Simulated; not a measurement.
# NaCl: response to strain

Aim: deform NaCl (zz strain of -2 %) and compute stress, forces and field gradients with LAPW, PAW and all-electron datasets made for the crystal.

Computed with an electronic-structure code (DFT PBEsol, scalar-relativistic, unless a step's input says otherwise).

## Step 1: The system as given

The structure is cubic, space group Pm-3m (No. 221). The conventional cell has a = 2.860 Å, b = 2.860 Å, c = 2.860 Å, α = 90.00°, β = 90.00°, γ = 90.00°. Na (site symmetry m-3m) is surrounded by 8 Cl at 2.48 Å. Cl (site symmetry m-3m) has 8 Na at 2.48 Å as nearest neighbours.

As a file:

```cif
data_structure
_symmetry_space_group_name_H-M 'Pm-3m'
_symmetry_Int_Tables_number 221
_cell_length_a 2.8600
_cell_length_b 2.8600
_cell_length_c 2.8600
_cell_angle_alpha 90.000
_cell_angle_beta 90.000
_cell_angle_gamma 90.000
_cell_volume 23.39
loop_
_atom_site_label
_atom_site_type_symbol
_atom_site_symmetry_multiplicity
_atom_site_Wyckoff_symbol
_atom_site_fract_x
_atom_site_fract_y
_atom_site_fract_z
_atom_site_occupancy
Na1 Na 1 a 0.00000 0.00000 0.00000 1
Cl1 Cl 1 b 0.50000 0.50000 0.50000 1
```

The file gives the conventional cell by its symmetry; the runs use the cell typed in the input.

Atoms are numbered in the order of the input: Na1, Cl2.

## Step 2: After the deformation

Space group Pm-3m before, P4/mmm after.

## Step 3: Full-potential LAPW

input.yaml

```yaml
crystal:
  lattice:
    - [2.86, 0.0, 0.0]
    - [0.0, 2.86, 0.0]
    - [0.0, 0.0, 2.8028]
  atoms:
    - { symbol: Na, position: [0.0, 0.0, 0.0] }
    - { symbol: Cl, position: [0.5, 0.5, 0.5] }
kpoints:
  mp_grid: { grid: [8, 8, 8] }
  band_path:
    path:
      - [0.0, 0.0, 0.0]
      - [0.0, 0.5, 0.0]
      - [0.5, 0.5, 0.0]
      - [0.0, 0.0, 0.0]
      - [0.0, 0.0, 0.5]
      - [0.0, 0.5, 0.5]
      - [0.5, 0.5, 0.5]
      - [0.0, 0.0, 0.5]
      - [0.0, 0.5, 0.0]
    npoints: 5
scf:
  occupations: { method: fermi_dirac, width: 0.02 }
hamiltonian:
  xc: pbesol
  pseudopotentials: { kind: all_electron, lapw: { basis_error: 0.00025 } }
output:
  forces: true
  stress: true
  eigenvalues: true
```

The run is started by

```
$ dft run input.yaml --threads 1 --pin off --max-ram 3072MiB --backend cpu --events-out ev --progress --plain --runs-dir out
```

Standard output, shortened:

```text
LAPW: plane waves up to 8.253 Å⁻¹, error target 2.5e-4 eV per atom; small_component_spin mean_spin; Na in spheres of 1.255 Å, 9 of its electrons in bands, Dirac shells []; Cl in spheres of 1.206 Å, 15 of its electrons in bands, Dirac shells []
[...]
Pseudopotentials: kind: all_electron
Pseudopotential: Na, LAPW, valence charge 9, Koelling and Harmon's equation, gaussian nucleus
Pseudopotential: Cl, LAPW, valence charge 15, Koelling and Harmon's equation, gaussian nucleus
Functional definition: PBEsol
[...]
Crystal: 2 atoms, lattice volume = 22.926 Å³
Basis set: ecut = 259.511533892712 eV, 219 PW (Γ), exchange–correlation at level 2
Bands: 16, of which v1, the nominal top of the filled ones, is band 12 counted from 1 (11 counted from 0)
Symmetry: 16 space group operations
Space group: P4/mmm (ITA 123), of the structure as read, at distance tolerance 2.8e-5 Å
k-points: 75 of 512
[...]
SCF iter   1: F=—  HF=-16950.404555 eV  |F-HF|=—  |Δ(HF+E_count)|=         —  Δρ=3.59e-2  dr2=4.32e-1  ethr=1.80e-3  ⟨swp⟩=2.1  Hψ=8215  notcnv=0
[...]
the basis was enlarged: its passes take 2.1 MiB over the memory plan, 1 of 1 planned eigensolver slots
[...]
SCF iter   6: F=-16950.117846 eV  HF=-16950.117846 eV  |F-HF|=3.24e-8  |Δ(HF+E_count)|=   1.50e-6  Δρ=1.26e-5  dr2=1.68e-8  ethr=3.58e-9  ⟨swp⟩=3.0  Hψ=3476  notcnv=0
[...]
NSCF: frozen V_eff on 41 k-points
SCF converged after 6 iterations
Free energy (F): -16950.117846 eV
[...]
E sigma→0 (E₀):  -16950.117846 eV
Fermi energy:    13.131729 eV
[...]
--- Forces (eV/Å), atoms counted from 1 ---
  atom   1  Na    -0.00000000     0.00000000     0.00000000
  atom   2  Cl     0.00000000     0.00000000     0.00000000
[...]
--- Stress (GPa, compression-positive) ---
       62.724764       0.000000       0.000000
        0.000000      62.724764       0.000000
        0.000000       0.000000      68.259272
  P = ⅓ Tr σ = 64.5696 GPa (645.696 kbar)
--- Band table (eV; the first three rows and the last of 75) ---
  k-point 0: bands = ["-233.6431", "-172.8234", "-172.8234", "-172.8160", "-39.6912", "-11.7187", "-11.7187", "-11.7003", "-6.1405", "9.5817", "9.5817", "9.9578", "17.1586", "17.3566", "18.4470", "27.7764"]
[...]
```

It took 9.6 s on 1 thread of Arm Neoverse V1, shared host; peak memory 0.32 GiB.

In short: pressure 64.57 GPa; gap 3.88 eV, direct at M.

## Step 4: PAW on the default files

input.yaml

```yaml
crystal:
  lattice:
    - [2.86, 0.0, 0.0]
    - [0.0, 2.86, 0.0]
    - [0.0, 0.0, 2.8028]
  atoms:
    - { symbol: Na, position: [0.0, 0.0, 0.0] }
    - { symbol: Cl, position: [0.5, 0.5, 0.5] }
kpoints:
  mp_grid: { grid: [8, 8, 8] }
scf:
  occupations: { method: fermi_dirac, width: 0.02 }
hamiltonian:
  xc: pbesol
  pseudopotentials: { kind: paw }
output:
  forces: true
  stress: true
  eigenvalues: true
  efg: { contact_densities: true }
```

The run is started by

```
$ dft run input.yaml --threads 1 --pin off --max-ram 3072MiB --backend cpu --events-out ev --progress --plain --runs-dir out
```

Standard output, shortened:

```text
[...]
Pseudopotentials: kind: paw
Pseudopotential: Na, paw, valence charge 9, recommended cutoff 420 eV (normal)
Pseudopotential: Cl, paw, valence charge 7, recommended cutoff 420 eV (normal)
[... 1 set-up line as earlier in the session ...]
[...]
Crystal: 2 atoms, lattice volume = 22.926 Å³
Basis set: ecut = 420 eV, 461 PW (Γ), exchange–correlation on 40×40×40 points (8 copies of the dense FFT grid, shifted against one another)
Bands: 12, of which v1, the nominal top of the filled ones, is band 8 counted from 1 (7 counted from 0)
[... 2 set-up lines as earlier in the session ...]
k-points: 75 of 512
[...]
SCF iter   1: F=—  HF=-2537.909005 eV  |F-HF|=—  |Δ(HF+E_count)|=         —  Δρ=6.03e-3  dr2=6.25e-3  ethr=1.77e-3  ⟨swp⟩=6.7  Hψ=5679  notcnv=0
[...]
Fermi energy:    12.752838 eV
[...]
--- Forces (eV/Å), atoms counted from 1 ---
  atom   1  Na    -0.00000000    -0.00000000     0.00000000
  atom   2  Cl     0.00000000    -0.00000000     0.00000000
[...]
--- Stress (GPa, compression-positive) ---
       62.700841       0.000000       0.000000
        0.000000      62.700841       0.000000
        0.000000       0.000000      68.234577
  P = ⅓ Tr σ = 64.5454 GPa (645.454 kbar)
--- PAW observables at the nuclei: V_zz in 10²¹ V/m², potentials from the cell's mean, atoms counted from 1 ---
  atom   1  Na V_zz =    +0.138436   η = 0.0000   by run symmetry: allowed
            electrostatic potential = -983.166509 V   contact ρ = 5877.541008 e/Å³
  atom   2  Cl V_zz =    -1.207820   η = 0.0000   by run symmetry: allowed
            electrostatic potential = -1781.049654 V   contact ρ = 24015.242770 e/Å³
--- Band table (eV; the first three rows and the last of 75) ---
  k-point 0: bands = ["-40.0295", "-12.0526", "-12.0526", "-12.0343", "-6.5170", "9.2042", "9.2042", "9.5802", "16.7777", "16.9758", "18.0704", "27.3940"]
[...]
```

Run time: 2.3 s. Hardware: 1 thread of Arm Neoverse V1, shared host; peak memory 0.3 GiB.

Result: pressure 64.55 GPa; gap on the k mesh 3.88 eV; Vzz Na1 0.14 (η = 0.00), Cl2 -1.21 (η = 0.00) (10²¹ V/m²).

## Step 5: Datasets made for this crystal

input.yaml: that of step 4 with these lines changed.

```diff
@@ -14,3 +14,3 @@
   xc: pbesol
-  pseudopotentials: { kind: paw }
+  pseudopotentials: { kind: all_electron, datasets: crystal }
 output:
```

The run is started by

```
$ dft run input.yaml --threads 1 --pin off --max-ram 3072MiB --backend cpu --events-out ev --progress --plain --runs-dir out
```

Standard output, shortened:

```text
[...]
[... 1 set-up line as earlier in the session ...]
Pseudopotential: Na, paw, valence charge 9, recommended cutoff 300 eV (normal), Koelling and Harmon's equation, gaussian nucleus
Pseudopotential: Cl, paw, valence charge 7, recommended cutoff 300 eV (normal), Koelling and Harmon's equation, gaussian nucleus
[... 1 set-up line as earlier in the session ...]
[...]
Crystal: 2 atoms, lattice volume = 22.926 Å³
Basis set: ecut = 300 eV, 255 PW (Γ), exchange–correlation on 36×36×32 points (8 copies of the dense FFT grid, shifted against one another)
Bands: 12, of which v1, the nominal top of the filled ones, is band 8 counted from 1 (7 counted from 0)
[... 2 set-up lines as earlier in the session ...]
k-points: 75 of 512
[...]
--- Forces (eV/Å), atoms counted from 1 ---
  atom   1  Na    -0.00000000     0.00000000     0.00000000
  atom   2  Cl    -0.00000000    -0.00000000     0.00000000
[...]
--- Stress (GPa, compression-positive) ---
       62.726251       0.000000       0.000000
        0.000000      62.726251       0.000000
        0.000000       0.000000      68.260906
  P = ⅓ Tr σ = 64.5711 GPa (645.711 kbar)
--- PAW observables at the nuclei: V_zz in 10²¹ V/m², potentials from the cell's mean, atoms counted from 1 ---
  atom   1  Na V_zz =    +0.128087   η = 0.0000   by run symmetry: allowed
            electrostatic potential = -982.080006 V   contact ρ = 5880.323659 e/Å³
  atom   2  Cl V_zz =    -1.184993   η = 0.0000   by run symmetry: allowed
            electrostatic potential = -1779.351897 V   contact ρ = 24039.907606 e/Å³
--- Band table (eV; the first three rows and the last of 75) ---
  k-point 0: bands = ["-39.6910", "-11.7185", "-11.7185", "-11.7001", "-6.1404", "9.5819", "9.5819", "9.9579", "17.1587", "17.3567"]
[...]
```

It took 7.1 s on 1 thread of Arm Neoverse V1, shared host; peak memory 0.4 GiB.

This run gives: pressure 64.57 GPa; gap on the k mesh 3.88 eV; Vzz Na1 0.13 (η = 0.00), Cl2 -1.18 (η = 0.00) (10²¹ V/m²).

## Step 6: Side by side

Stress (GPa, compression positive):

| method | xx | yy | zz | yz | xz | xy |
| --- | --- | --- | --- | --- | --- | --- |
| LAPW | 62.72 | 62.72 | 68.26 | 0.00 | 0.00 | 0.00 |
| PAW | 62.70 | 62.70 | 68.23 | 0.00 | 0.00 | 0.00 |
| crystal datasets | 62.73 | 62.73 | 68.26 | 0.00 | 0.00 | 0.00 |

| method | pressure (GPa) | gap on the k mesh (eV) | Vzz Na1 (10²¹ V/m²) | Vzz Cl2 (10²¹ V/m²) | SCF cycles, all passes |
| --- | --- | --- | --- | --- | --- |
| LAPW | 64.57 | 3.88 | – | – | 6 |
| PAW | 64.55 | 3.88 | 0.14 | -1.21 | 6 |
| crystal datasets | 64.57 | 3.88 | 0.13 | -1.18 | 7 |

## Step 7: Results

| quantity | value |
| --- | --- |
| pressure | LAPW 64.57, PAW 64.55, crystal datasets 64.57 GPa |
| largest shear or deviatoric stress (LAPW) | 3.69 GPa |

The largest part of the stress beyond the pressure is 3.69 GPa in size, in the zz component; the atoms are carried along and not relaxed. No run of the undeformed cell stands beside it, so the pressure holds what the given cell had before the change. PAW: stress within 0.02 GPa of LAPW. Crystal datasets: stress within 0.01 GPa of LAPW.
